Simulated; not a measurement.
# CH₂FNSi: trial inputs and their diagnosis

Aim: try 3 inputs for CH₂FNSi as typed, read how each ends, and find what has to change.

The runs use an electronic-structure code, Gaussian basis; the settings change from run to run.

**1. The geometry**

The geometry comes from an earlier relaxation with PBE0-D4 in a triple-zeta def2 set; it is a stationary point.

SMILES `F[SiH]1C=N1`, 6 atoms, charge 0, spin multiplicity 1.

Atoms are counted from 1 here; the program's logs count them from 0.

Bond lengths: F1–Si2 1.587 Å, Si2–C3 1.754 Å, Si2–N4 1.756 Å, Si2–H5 1.466 Å, C3–N4 1.292 Å, C3–H6 1.091 Å. Angles: F1–Si2–C3 122.5°, F1–Si2–N4 118.9°, F1–Si2–H5 108.3°, C3–Si2–N4 43.2°, C3–Si2–H5 127.2°, N4–Si2–H5 121.7°, Si2–C3–N4 68.5°, Si2–C3–H6 163.6°, N4–C3–H6 127.8°, Si2–N4–C3 68.3°.

**2. Input 1**

in.yaml

```yaml
crystal:
  periodic: [false, false, false]
  atoms:
    - {symbol: F, position_ang: [1.859255, -0.343984, -0.757272]}
    - {symbol: Si, position_ang: [0.285768, -0.206877, -0.605858]}
    - {symbol: C, position_ang: [-0.466674, 0.494272, 0.814747]}
    - {symbol: N, position_ang: [-0.480569, -0.796516, 0.859993]}
    - {symbol: H, position_ang: [-0.321410, -0.404230, -1.925232]}
    - {symbol: H, position_ang: [-0.834270, 1.193336, 1.567522]}
basis:
  gaussian: {orbitals: def2-SVPD, nuclear_model: gaussian}
magnetization: {spin_polarized: true, initial_magnetization: 1}
hamiltonian: {xc: {name: wPBEh}, pseudopotentials: {relativity: none}}
```

The run is started by

```
> dft run in.yaml --threads 2 --pin off --events-out ev --progress --plain --max-ram 4352MiB
```

Log:

```text
Error: a molecule whose nuclei and cores have a total charge of 38 cannot have a net charge of 0 together with 1 unpaired electrons
```

Wall time 0.05 s (2 threads of Arm Neoverse V1, shared host).

Diagnosis: The program refused the input. The number of unpaired electrons doesn't fit the electron count. To mend it, make charge and initial_magnetization agree: an even electron count takes an even number of unpaired electrons.

**3. Input 2**

in.yaml

```yaml
crystal:
  periodic: [true, true, true]
  atoms:
    - {symbol: F, position_ang: [1.859255, -0.343984, -0.757272]}
    - {symbol: Si, position_ang: [0.285768, -0.206877, -0.605858]}
    - {symbol: C, position_ang: [-0.466674, 0.494272, 0.814747]}
    - {symbol: N, position_ang: [-0.480569, -0.796516, 0.859993]}
    - {symbol: H, position_ang: [-0.321410, -0.404230, -1.925232]}
    - {symbol: H, position_ang: [-0.834270, 1.193336, 1.567522]}
basis:
  gaussian: {orbitals: def2-mTZVPP, point_charges: [{charge: 1.00, position_ang: [4.907, 0.795, 0.282]}]}
hamiltonian: {xc: {name: RPBE}, dispersion: d3bj, pseudopotentials: {relativity: scalar}}
scf: {lower_state_search: off}
```

Same command.

Log:

```text
Error: YAML parse error: error: line 2 column 3: crystal: missing field `lattice` (a structure is typed as `lattice` and `atoms`, a molecule's as `atoms` in Å alone, or read from a run's directory, `checkpoint`)
 --> <input>:2:3
  |
1 | crystal:
2 |   periodic: [true, true, true]
  |   ^ crystal: missing field `lattice` (a structure is typed as `lattice` and `atoms`, a molecule's as `atoms` in Å alone, or read from a run's directory, `checkpoint`)
3 |   atoms:
4 |     - {symbol: F, position_ang: [1.859255, -0.343984, -0.757272]}
  |
```

Wall time 0.05 s (2 threads of Arm Neoverse V1, shared host).

**Diagnosis.** Refused before any calculation. The molecule is marked periodic without a cell. To mend it, set periodic to false, or give a lattice, and remove the point charge.

**4. Input 3**

in.yaml

```yaml
crystal:
  periodic: [false, false, false]
  atoms:
    - {symbol: F, position_ang: [1.860196, -0.267838, -0.745196]}
    - {symbol: Si, position_ang: [0.229817, -0.268900, -0.470608]}
    - {symbol: C, position_ang: [-0.510913, 0.567412, 0.705264]}
    - {symbol: N, position_ang: [-0.529001, -0.675424, 0.789612]}
    - {symbol: H, position_ang: [-0.280949, -0.288473, -1.797470]}
    - {symbol: H, position_ang: [-0.806682, 1.192947, 1.674523]}
basis:
  gaussian: {orbitals: "6-31G*"}
magnetization: {spin_polarized: true, initial_magnetization: 8}
hamiltonian: {xc: {name: revPBE}}
```

Launched as before.

Log (excerpt; [...] marks lines left out):

```text
Functional definition: revPBE
  name "revPBE"
  cite "Zhang & Yang, Phys. Rev. Lett. 80, 890 (1998) doi:10.1103/PhysRevLett.80.890"
  cite "Perdew, Burke & Ernzerhof, Phys. Rev. Lett. 77, 3865 (1996) doi:10.1103/PhysRevLett.77.3865"
[...]
757 factors; their error is unknown
[...]
mean field -13117.42776981 eV, -482.0565792287 hartree, gradient 5.8e-6 eV, S^2 20.005870; 10 other end points of the search recorded, 0 dependent functions left out
reference -13117.42781708 eV, -482.0565809656 hartree; 23, 15 occupied and 45, 53 virtual orbitals, 757 factors
Total energy: -13117.42781708 eV, -482.0565809656 hartree
```

Wall time 5 s (2 threads of Arm Neoverse V1, shared host).

**Diagnosis.** It ended without an error, which proves nothing about the input. The spin is set far too high for this molecule. Its coordinates are also moved off the relaxed structure. It asks for 8 unpaired electrons; the ground state has 0. Its energy belongs to an excited spin state, not the ground state. Fix: set initial_magnetization back to that of the ground state.

**5. How the tries ended**

| input | level | ended | cause | time |
| --- | --- | --- | --- | --- |
| 1 | wPBEh/def2-SVPD | refused | the number of unpaired electrons doesn't fit the electron count | 0.05 s |
| 2 | RPBE/def2-mTZVPP | refused | the molecule is marked periodic without a cell | 0.05 s |
| 3 | revPBE/6-31G* | converged | the spin is set far too high for this molecule | 5 s |

**Reading.** 2 refused, 1 converged. A refusal costs next to no computing time. The dangerous case is the input that converges on a wrong geometry, charge, spin, basis or grid: often only a look at the input shows it.
